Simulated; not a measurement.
# Cu: biaxial against axial strain

Aim: for Cu, map the energy over biaxial and axial strain.

This is Cu in the hcp structure; at room conditions it is fcc.

Method: DFT r2SCAN, scalar-relativistic, plane waves, PAW.

### Step 1. The structure to begin with

The structure is hexagonal, space group P6_3/mmc (No. 194). The conventional cell has a = 2.534 Å, b = 2.534 Å, c = 4.113 Å, α = 90.00°, β = 90.00°, γ = 120.00°. Around Cu (site symmetry -6m2) lie 12 Cu at 2.52 to 2.53 Å.

Structure file:

```
Cu
1.0
     2.53410    0.00000    0.00000
    -1.26705    2.19459    0.00000
     0.00000    0.00000    4.11257
Cu
2
Cartesian
  0.0000 1.4631 1.0281
  1.2670 0.7315 3.0844
```

It goes back to an entry of the Materials Project, which need not be the stable form.

No relaxation comes first: the listed cell is the starting point.

### Step 2. The reference cell

Reference values: F = -13262.4601 eV; pressure 0.22 GPa; largest force 0.000 eV/Å; gap on the mesh none (metal). It was computed beforehand with the settings of the runs below.

### Step 3. The scan: biaxial against axial strain

The cell is strained by p along both x and y and by q along z, with fractional coordinates fixed.

### Step 4. At p = -0.050, q = -0.050

The input, input.yaml:

```yaml
crystal:
  lattice:
    - [2.4073918363, 0.0, 0.0]
    - [-1.2036959182, 2.0848624871, 0.0]
    - [0.0, 0.0, 3.90694245]
  atoms:
    - { symbol: Cu, position: [0.3333333333, 0.6666666667, 0.25] }
    - { symbol: Cu, position: [0.6666666667, 0.3333333333, 0.75] }
basis:
  ecutwfc: 500
kpoints:
  mp_grid: { grid: [24, 24, 12] }
hamiltonian:
  xc: r2scan
scf:
  occupations: { method: gaussian, width: 0.15 }
output:
  forces: true
  stress: true
  eigenvalues: true
```

Launch:

```
$ dft run input.yaml --threads 1 --pin off --max-ram 2560MiB --backend cpu --events-out ev --progress --plain --runs-dir out
```

The program printed, shortened:

```text
Warning: RAYON_NUM_THREADS=1 ignored (pool sized by the plan → 1); use --threads N
[...]
Pseudopotentials: kind: paw
Pseudopotential: Cu, paw, valence charge 19, recommended cutoff 500 eV (meta_gga), Cu.paw
Functional definition: r2SCAN
[...]
Crystal: 2 atoms, lattice volume = 19.609 Å³
Basis set: ecut = 500 eV, 525 PW (Γ), exchange–correlation on 72×72×120 points (64 copies of the dense FFT grid, shifted against one another)
Bands: 23, of which v1, the nominal top of the filled ones, is band 19 counted from 1 (18 counted from 0)
Symmetry: 24 space group operations
Space group: P63/mmc (ITA 194), of the structure as read, at distance tolerance 2.7e-5 Å
k-points: 427 of 6912
[...]
SCF iter   7: F=-13262.133436 eV  HF=-13262.133436 eV  |F-HF|=1.58e-10  |Δ(HF+E_count)|=   1.26e-7  Δρ=4.01e-6  dr2=1.89e-9  dr2_τ=6.57e-11  ethr=2.63e-10  ⟨swp⟩=5.9  Hψ=42587  notcnv=0
[...]
SCF converged after 7 iterations
Free energy (F): -13262.133436 eV
[...]
E sigma→0 (E₀):  -13262.130664 eV
Entropy (-TS):   -0.005544 eV (-2.772 meV/atom)
Fermi energy:    20.948453 eV
[...]
--- Forces (eV/Å), atoms counted from 1 ---
  atom   1  Cu     0.00000000    -0.00000000     0.00000000
  atom   2  Cu    -0.00000000     0.00000000     0.00000000
[...]
--- Stress (GPa, compression-positive) ---
       36.088727       0.000000       0.000000
       -0.000000      36.088727       0.000000
        0.000000       0.000000      39.154428
  P = ⅓ Tr σ = 37.1106 GPa (371.106 kbar)
--- Band table (eV; the first three rows and the last of 427) ---
[... band rows left out ...]
[...]
```

Wall time 39 s (1 thread of Intel Xeon at 2.50GHz (Skylake/Cascade Lake), shared host); peak memory 0.52 GiB.

### Step 5. p = -0.050, q = 0.000

input.yaml, as its differences from that of step 4:

```diff
@@ -4,3 +4,3 @@
     - [-1.2036959182, 2.0848624871, 0.0]
-    - [0.0, 0.0, 3.90694245]
+    - [0.0, 0.0, 4.112571]
   atoms:
```

Launch:

```
$ dft run input.yaml --threads 1 --pin off --max-ram 2560MiB --backend cpu --events-out ev --progress --plain --runs-dir out
```

The program printed, shortened:

```text
[...]
SCF converged after 6 iterations
Free energy (F): -13262.300097 eV
[...]
E sigma→0 (E₀):  -13262.296267 eV
Entropy (-TS):   -0.007660 eV (-3.830 meV/atom)
Fermi energy:    19.665172 eV
[...]
--- Forces (eV/Å), atoms counted from 1 ---
  atom   1  Cu     0.00000000    -0.00000000     0.00000000
  atom   2  Cu    -0.00000000     0.00000000     0.00000000
[...]
--- Stress (GPa, compression-positive) ---
       26.418338      -0.000000       0.000000
       -0.000000      26.418338       0.000000
        0.000000       0.000000      14.125056
  P = ⅓ Tr σ = 22.3206 GPa (223.206 kbar)
--- Band table (eV; the first three rows and the last of 427) ---
  k-point 0: bands = ["-97.1528", "-97.1315", "-53.0266", "-52.8952", "-52.8952", "-52.8747", "-52.8747", "-52.8652", "8.8088", "13.4573", "15.8790", "16.1329", "16.1329", "16.3565", "16.3565", "16.8973", "16.8973", "17.6787", "17.6873", "17.6873", "23.6957", "43.5976", "44.4288"]
[...]
```

Wall time 36 s (1 thread of Intel Xeon at 2.50GHz (Skylake/Cascade Lake), shared host); peak memory 0.53 GiB.

### Step 6. At p = -0.050, q = 0.050

input.yaml, as its differences from that of step 5:

```diff
@@ -4,3 +4,3 @@
     - [-1.2036959182, 2.0848624871, 0.0]
-    - [0.0, 0.0, 4.112571]
+    - [0.0, 0.0, 4.31819955]
   atoms:
```

Launch:

```
$ dft run input.yaml --threads 1 --pin off --max-ram 2560MiB --backend cpu --events-out ev --progress --plain --runs-dir out
```

The program printed, shortened:

```text
[...]
SCF converged after 6 iterations
Free energy (F): -13262.333548 eV
[...]
E sigma→0 (E₀):  -13262.328685 eV
Entropy (-TS):   -0.009726 eV (-4.863 meV/atom)
Fermi energy:    18.534298 eV
[...]
--- Forces (eV/Å), atoms counted from 1 ---
  atom   1  Cu     0.00000000     0.00000000     0.00000000
  atom   2  Cu    -0.00000000    -0.00000000     0.00000000
[...]
--- Stress (GPa, compression-positive) ---
       19.566007      -0.000000       0.000000
       -0.000000      19.566007       0.000000
        0.000000       0.000000      -2.492342
  P = ⅓ Tr σ = 12.2132 GPa (122.132 kbar)
--- Band table (eV; the first three rows and the last of 427) ---
  k-point 0: bands = ["-98.1918", "-98.1787", "-54.0220", "-53.9448", "-53.9448", "-53.9325", "-53.9325", "-53.9093", "8.0601", "12.4599", "14.7070", "15.1186", "15.1186", "15.2861", "15.2861", "15.9798", "15.9798", "16.2658", "16.5784", "16.5784", "21.5869", "40.7288", "42.7557"]
[...]
```

Run time: 38 s. Hardware: 1 thread of Intel Xeon at 2.50GHz (Skylake/Cascade Lake), shared host; peak memory 0.54 GiB.

### Step 7. At p = 0.000, q = -0.050

input.yaml, as its differences from that of step 6:

```diff
@@ -2,5 +2,5 @@
   lattice:
-    - [2.4073918363, 0.0, 0.0]
-    - [-1.2036959182, 2.0848624871, 0.0]
-    - [0.0, 0.0, 4.31819955]
+    - [2.5340966698, 0.0, 0.0]
+    - [-1.2670483349, 2.1945920917, 0.0]
+    - [0.0, 0.0, 3.90694245]
   atoms:
@@ -20 +20,5 @@
   eigenvalues: true
+  write_density: true
+  write_potential: true
+  elf: true
+  volumetric_format: npy
```

Launch:

```
$ dft run input.yaml --threads 1 --pin off --max-ram 2560MiB --backend cpu --events-out ev --progress --plain --runs-dir out
```

The program printed, shortened:

```text
[...]
SCF converged after 6 iterations
Free energy (F): -13262.388729 eV
[...]
E sigma→0 (E₀):  -13262.385911 eV
Entropy (-TS):   -0.005635 eV (-2.818 meV/atom)
Fermi energy:    18.442497 eV
[...]
--- Forces (eV/Å), atoms counted from 1 ---
  atom   1  Cu     0.00000000     0.00000000     0.00000000
  atom   2  Cu    -0.00000000     0.00000000     0.00000000
[...]
--- Stress (GPa, compression-positive) ---
        5.878399       0.000000       0.000000
        0.000000       5.878399       0.000000
        0.000000       0.000000      19.551691
  P = ⅓ Tr σ = 10.4362 GPa (104.362 kbar)
--- Band table (eV; the first three rows and the last of 427) ---
  k-point 0: bands = ["-98.2273", "-98.2006", "-54.1438", "-53.9950", "-53.9950", "-53.9652", "-53.9638", "-53.9638", "8.0182", "12.7604", "15.0837", "15.0837", "15.2612", "15.3828", "15.3828", "15.4886", "15.4886", "16.5410", "16.5410", "17.7231", "23.7267", "40.4265", "41.0017"]
[...]
```

Wall time 52 s (1 thread of Intel Xeon at 2.50GHz (Skylake/Cascade Lake), shared host); peak memory 0.53 GiB.

Density in a lattice plane of the grid's cell (edges 2.53 and 3.91 Å, at 0.333 of the third edge), which holds Cu.

Ten even steps from ' ' (0.23 e/Å³) to '@' (61.52 e/Å³):
```
                                
                                
                  ..::::....    
                ..--****==::    
                ::++@@@@**--..  
                ..--****==::    
                  ..::::....    
                                
                                
                                
                                
                                
                                
                                
                                
                                
                                
                                
                                
                                
```
Columns run along the first of these edges and rows up along the second, over one cell in 16 and 20 even steps from the bottom left corner. Atoms in the plane (fractional): Cu at (0.67, 0.75).

ELF in the same plane.

Ten even steps from ' ' (0.16) to '@' (0.91):
```
  ........                      
    ....            ......      
                ..--====--::    
              ..--**%%%%##==..  
              ..==##@@@@%%++::  
              ..--**%%%%##==..  
                ..--====--::    
    ....            ......      
  ........                      
..                              
              ................  
                ......::......  
                ......::....    
                  ........      
                  ........      
                  ........      
                ......::....    
                ......::......  
              ................  
..                              
```
Columns run along the first of these edges and rows up along the second, over one cell in 16 and 20 even steps from the bottom left corner. Atoms in the plane (fractional): Cu at (0.67, 0.75).

Both are smooth fields of the valence electrons: close to the nuclei they are not physical.

### Step 8. p = 0.000, q = 0.050

input.yaml, as its differences from that of step 7:

```diff
@@ -4,3 +4,3 @@
     - [-1.2670483349, 2.1945920917, 0.0]
-    - [0.0, 0.0, 3.90694245]
+    - [0.0, 0.0, 4.31819955]
   atoms:
@@ -20,5 +20 @@
   eigenvalues: true
-  write_density: true
-  write_potential: true
-  elf: true
-  volumetric_format: npy
```

Launch:

```
$ dft run input.yaml --threads 1 --pin off --max-ram 2560MiB --backend cpu --events-out ev --progress --plain --runs-dir out
```

The program printed, shortened:

```text
[...]
SCF converged after 8 iterations
Free energy (F): -13262.424103 eV
[...]
E sigma→0 (E₀):  -13262.420146 eV
Entropy (-TS):   -0.007914 eV (-3.957 meV/atom)
Fermi energy:    16.207591 eV
[...]
--- Forces (eV/Å), atoms counted from 1 ---
  atom   1  Cu     0.00000000     0.00000000    -0.00000000
  atom   2  Cu    -0.00000000     0.00000000     0.00000000
[...]
--- Stress (GPa, compression-positive) ---
       -4.408229       0.000000      -0.000000
       -0.000000      -4.408229      -0.000000
       -0.000000      -0.000000     -10.693724
  P = ⅓ Tr σ = -6.5034 GPa (-65.034 kbar)
--- Band table (eV; the first three rows and the last of 427) ---
  k-point 0: bands = ["-100.1810", "-100.1707", "-56.0290", "-55.9621", "-55.9621", "-55.9503", "-55.9503", "-55.9394", "6.6142", "10.9614", "13.0056", "13.1991", "13.1991", "13.3748", "13.3748", "13.7942", "13.7942", "14.4259", "14.4259", "14.8003", "19.5026", "38.8163", "39.3330"]
[...]
```

Run time: 46 s. Hardware: 1 thread of Intel Xeon at 2.50GHz (Skylake/Cascade Lake), shared host; peak memory 0.57 GiB.

### Step 9. At p = 0.050, q = -0.050

input.yaml, as its differences from that of step 8:

```diff
@@ -2,5 +2,5 @@
   lattice:
-    - [2.5340966698, 0.0, 0.0]
-    - [-1.2670483349, 2.1945920917, 0.0]
-    - [0.0, 0.0, 4.31819955]
+    - [2.6608015033, 0.0, 0.0]
+    - [-1.3304007516, 2.3043216963, 0.0]
+    - [0.0, 0.0, 3.90694245]
   atoms:
```

Launch:

```
$ dft run input.yaml --threads 1 --pin off --max-ram 2560MiB --backend cpu --events-out ev --progress --plain --runs-dir out
```

The program printed, shortened:

```text
[...]
SCF converged after 7 iterations
Free energy (F): -13262.348829 eV
[...]
E sigma→0 (E₀):  -13262.345372 eV
Entropy (-TS):   -0.006915 eV (-3.457 meV/atom)
Fermi energy:    16.268427 eV
[...]
--- Forces (eV/Å), atoms counted from 1 ---
  atom   1  Cu     0.00000000    -0.00000000     0.00000000
  atom   2  Cu    -0.00000000     0.00000000     0.00000000
[...]
--- Stress (GPa, compression-positive) ---
       -9.664239      -0.000000       0.000000
       -0.000000      -9.664239       0.000000
        0.000000       0.000000       5.374693
  P = ⅓ Tr σ = -4.6513 GPa (-46.513 kbar)
--- Band table (eV; the first three rows and the last of 427) ---
  k-point 0: bands = ["-100.1288", "-100.1081", "-56.0369", "-55.9174", "-55.9174", "-55.8980", "-55.8888", "-55.8888", "6.6526", "11.2488", "13.2285", "13.2285", "13.4563", "13.4563", "13.5239", "13.5239", "13.5553", "14.5093", "14.5093", "16.3606", "21.7558", "36.3264", "36.3264"]
[...]
```

Wall time 42 s (1 thread of Intel Xeon at 2.50GHz (Skylake/Cascade Lake), shared host); peak memory 0.56 GiB.

### Step 10. p = 0.050, q = 0.000

input.yaml, as its differences from that of step 9:

```diff
@@ -4,3 +4,3 @@
     - [-1.3304007516, 2.3043216963, 0.0]
-    - [0.0, 0.0, 3.90694245]
+    - [0.0, 0.0, 4.112571]
   atoms:
```

Launch:

```
$ dft run input.yaml --threads 1 --pin off --max-ram 2560MiB --backend cpu --events-out ev --progress --plain --runs-dir out
```

The program printed, shortened:

```text
[...]
SCF converged after 7 iterations
Free energy (F): -13262.340252 eV
[...]
E sigma→0 (E₀):  -13262.337020 eV
Entropy (-TS):   -0.006464 eV (-3.232 meV/atom)
Fermi energy:    15.221449 eV
[...]
--- Forces (eV/Å), atoms counted from 1 ---
  atom   1  Cu     0.00000000     0.00000000     0.00000000
  atom   2  Cu    -0.00000000    -0.00000000     0.00000000
[...]
--- Stress (GPa, compression-positive) ---
      -14.207894       0.000000       0.000000
       -0.000000     -14.207894       0.000000
        0.000000       0.000000      -6.808232
  P = ⅓ Tr σ = -11.7413 GPa (-117.413 kbar)
--- Band table (eV; the first three rows and the last of 427) ---
  k-point 0: bands = ["-101.0591", "-101.0461", "-56.9389", "-56.8523", "-56.8523", "-56.8390", "-56.8345", "-56.8345", "5.9917", "10.4292", "12.3403", "12.3403", "12.4692", "12.5717", "12.5717", "12.6597", "12.6597", "13.4928", "13.4928", "14.8496", "19.6269", "35.6235", "35.6235"]
[...]
```

It took 34 s on 1 thread of Intel Xeon at 2.50GHz (Skylake/Cascade Lake), shared host; peak memory 0.57 GiB.

### Step 11. At p = 0.050, q = 0.050

input.yaml, as its differences from that of step 10:

```diff
@@ -4,3 +4,3 @@
     - [-1.3304007516, 2.3043216963, 0.0]
-    - [0.0, 0.0, 4.112571]
+    - [0.0, 0.0, 4.31819955]
   atoms:
```

Launch:

```
$ dft run input.yaml --threads 1 --pin off --max-ram 2560MiB --backend cpu --events-out ev --progress --plain --runs-dir out
```

The program printed, shortened:

```text
[...]
SCF converged after 7 iterations
Free energy (F): -13262.250673 eV
[...]
E sigma→0 (E₀):  -13262.247319 eV
Entropy (-TS):   -0.006708 eV (-3.354 meV/atom)
Fermi energy:    14.257947 eV
[...]
--- Forces (eV/Å), atoms counted from 1 ---
  atom   1  Cu     0.00000000     0.00000000     0.00000000
  atom   2  Cu    -0.00000000    -0.00000000     0.00000000
[...]
--- Stress (GPa, compression-positive) ---
      -16.599762      -0.000000       0.000000
       -0.000000     -16.599762       0.000000
        0.000000       0.000000     -15.372754
  P = ⅓ Tr σ = -16.1908 GPa (-161.908 kbar)
--- Band table (eV; the first three rows and the last of 427) ---
  k-point 0: bands = ["-101.8951", "-101.8870", "-57.7521", "-57.6943", "-57.6943", "-57.6832", "-57.6832", "-57.6812", "5.4059", "9.6532", "11.5026", "11.5301", "11.5301", "11.7103", "11.7103", "11.9297", "11.9297", "12.5836", "12.5836", "13.5698", "17.7502", "35.0039", "35.0039"]
[...]
```

Run time: 40 s. Hardware: 1 thread of Intel Xeon at 2.50GHz (Skylake/Cascade Lake), shared host; peak memory 0.58 GiB.

### Step 12. p = -0.050, q = -0.025

input.yaml, as its differences from that of step 11:

```diff
@@ -2,5 +2,5 @@
   lattice:
-    - [2.6608015033, 0.0, 0.0]
-    - [-1.3304007516, 2.3043216963, 0.0]
-    - [0.0, 0.0, 4.31819955]
+    - [2.4073918363, 0.0, 0.0]
+    - [-1.2036959182, 2.0848624871, 0.0]
+    - [0.0, 0.0, 4.009756725]
   atoms:
```

Launch:

```
$ dft run input.yaml --threads 1 --pin off --max-ram 2560MiB --backend cpu --events-out ev --progress --plain --runs-dir out
```

The program printed, shortened:

```text
[...]
SCF converged after 7 iterations
Free energy (F): -13262.236865 eV
[...]
E sigma→0 (E₀):  -13262.233546 eV
Entropy (-TS):   -0.006638 eV (-3.319 meV/atom)
Fermi energy:    20.281315 eV
[...]
--- Forces (eV/Å), atoms counted from 1 ---
  atom   1  Cu     0.00000000     0.00000000     0.00000000
  atom   2  Cu    -0.00000000     0.00000000     0.00000000
[...]
--- Stress (GPa, compression-positive) ---
       30.801405      -0.000000      -0.000000
       -0.000000      30.801405      -0.000000
        0.000000      -0.000000      25.494727
  P = ⅓ Tr σ = 29.0325 GPa (290.325 kbar)
--- Band table (eV; the first three rows and the last of 427) ---
  k-point 0: bands = ["-96.5952", "-96.5681", "-52.4932", "-52.3323", "-52.3323", "-52.3061", "-52.3061", "-52.3007", "9.2169", "13.9738", "16.5182", "16.6722", "16.6722", "16.9301", "16.9301", "17.3819", "17.3819", "18.2872", "18.2872", "18.4766", "24.8517", "44.0487", "45.9636"]
[...]
```

Run time: 34 s. Hardware: 1 thread of Intel Xeon at 2.50GHz (Skylake/Cascade Lake), shared host; peak memory 0.53 GiB.

### Step 13. p = -0.050, q = 0.025

input.yaml, as its differences from that of step 12:

```diff
@@ -4,3 +4,3 @@
     - [-1.2036959182, 2.0848624871, 0.0]
-    - [0.0, 0.0, 4.009756725]
+    - [0.0, 0.0, 4.215385275]
   atoms:
```

Launch:

```
$ dft run input.yaml --threads 1 --pin off --max-ram 2560MiB --backend cpu --events-out ev --progress --plain --runs-dir out
```

The program printed, shortened:

```text
Warning: RAYON_NUM_THREADS=1 ignored (pool sized by the plan → 1); use --threads N
[...]
[... 3 set-up lines as earlier in the session ...]
[...]
Crystal: 2 atoms, lattice volume = 21.157 Å³
Basis set: ecut = 500 eV, 549 PW (Γ), exchange–correlation on 72×72×128 points (64 copies of the dense FFT grid, shifted against one another)
[...]
Entropy (-TS):   -0.009109 eV (-4.555 meV/atom)
Fermi energy:    19.085507 eV
[...]
--- Forces (eV/Å), atoms counted from 1 ---
  atom   1  Cu     0.00000000     0.00000000     0.00000000
  atom   2  Cu    -0.00000000     0.00000000     0.00000000
[...]
--- Stress (GPa, compression-positive) ---
       22.718260      -0.000000       0.000000
       -0.000000      22.718260       0.000000
        0.000000       0.000000       4.882063
  P = ⅓ Tr σ = 16.7729 GPa (167.729 kbar)
--- Band table (eV; the first three rows and the last of 427) ---
[... band rows left out ...]
[...]
```

Run time: 37 s. Hardware: 1 thread of Intel Xeon at 2.50GHz (Skylake/Cascade Lake), shared host; peak memory 0.54 GiB.

### Step 14. p = -0.025, q = -0.050

input.yaml, as its differences from that of step 13:

```diff
@@ -2,5 +2,5 @@
   lattice:
-    - [2.4073918363, 0.0, 0.0]
-    - [-1.2036959182, 2.0848624871, 0.0]
-    - [0.0, 0.0, 4.215385275]
+    - [2.4707442531, 0.0, 0.0]
+    - [-1.2353721265, 2.1397272894, 0.0]
+    - [0.0, 0.0, 3.90694245]
   atoms:
```

Launch:

```
$ dft run input.yaml --threads 1 --pin off --max-ram 2560MiB --backend cpu --events-out ev --progress --plain --runs-dir out
```

The program printed, shortened:

```text
Warning: RAYON_NUM_THREADS=1 ignored (pool sized by the plan → 1); use --threads N
[...]
[... 3 set-up lines as earlier in the session ...]
[...]
Crystal: 2 atoms, lattice volume = 20.655 Å³
Basis set: ecut = 500 eV, 537 PW (Γ), exchange–correlation on 80×80×120 points (64 copies of the dense FFT grid, shifted against one another)
[...]
Entropy (-TS):   -0.005355 eV (-2.677 meV/atom)
Fermi energy:    19.640792 eV
[...]
--- Forces (eV/Å), atoms counted from 1 ---
  atom   1  Cu     0.00000000     0.00000000     0.00000000
  atom   2  Cu    -0.00000000    -0.00000000     0.00000000
[...]
--- Stress (GPa, compression-positive) ---
       18.666083      -0.000000       0.000000
       -0.000000      18.666083       0.000000
        0.000000       0.000000      28.495909
  P = ⅓ Tr σ = 21.9427 GPa (219.427 kbar)
--- Band table (eV; the first three rows and the last of 427) ---
[... band rows left out ...]
[...]
```

Run time: 37 s. Hardware: 1 thread of Intel Xeon at 2.50GHz (Skylake/Cascade Lake), shared host; peak memory 0.54 GiB.

### Step 15. p = -0.025, q = 0.000

input.yaml, as its differences from that of step 14:

```diff
@@ -4,3 +4,3 @@
     - [-1.2353721265, 2.1397272894, 0.0]
-    - [0.0, 0.0, 3.90694245]
+    - [0.0, 0.0, 4.112571]
   atoms:
```

Launch:

```
$ dft run input.yaml --threads 1 --pin off --max-ram 2560MiB --backend cpu --events-out ev --progress --plain --runs-dir out
```

The program printed, shortened:

```text
[...]
SCF converged after 6 iterations
Free energy (F): -13262.425366 eV
[...]
E sigma→0 (E₀):  -13262.422051 eV
Entropy (-TS):   -0.006630 eV (-3.315 meV/atom)
Fermi energy:    18.397186 eV
[...]
--- Forces (eV/Å), atoms counted from 1 ---
  atom   1  Cu     0.00000000    -0.00000000     0.00000000
  atom   2  Cu    -0.00000000     0.00000000     0.00000000
[...]
--- Stress (GPa, compression-positive) ---
       10.922630       0.000000       0.000000
        0.000000      10.922630       0.000000
        0.000000       0.000000       7.122495
  P = ⅓ Tr σ = 9.6559 GPa (96.559 kbar)
--- Band table (eV; the first three rows and the last of 427) ---
  k-point 0: bands = ["-98.2414", "-98.2226", "-54.1190", "-54.0015", "-54.0015", "-53.9816", "-53.9816", "-53.9756", "8.0068", "12.6199", "14.9461", "15.0812", "15.0812", "15.3087", "15.3087", "15.7069", "15.7069", "16.5131", "16.5131", "16.8757", "22.5408", "41.5214", "42.7689"]
[...]
```

Run time: 38 s. Hardware: 1 thread of Intel Xeon at 2.50GHz (Skylake/Cascade Lake), shared host; peak memory 0.55 GiB.

[end of part 1 of 2]
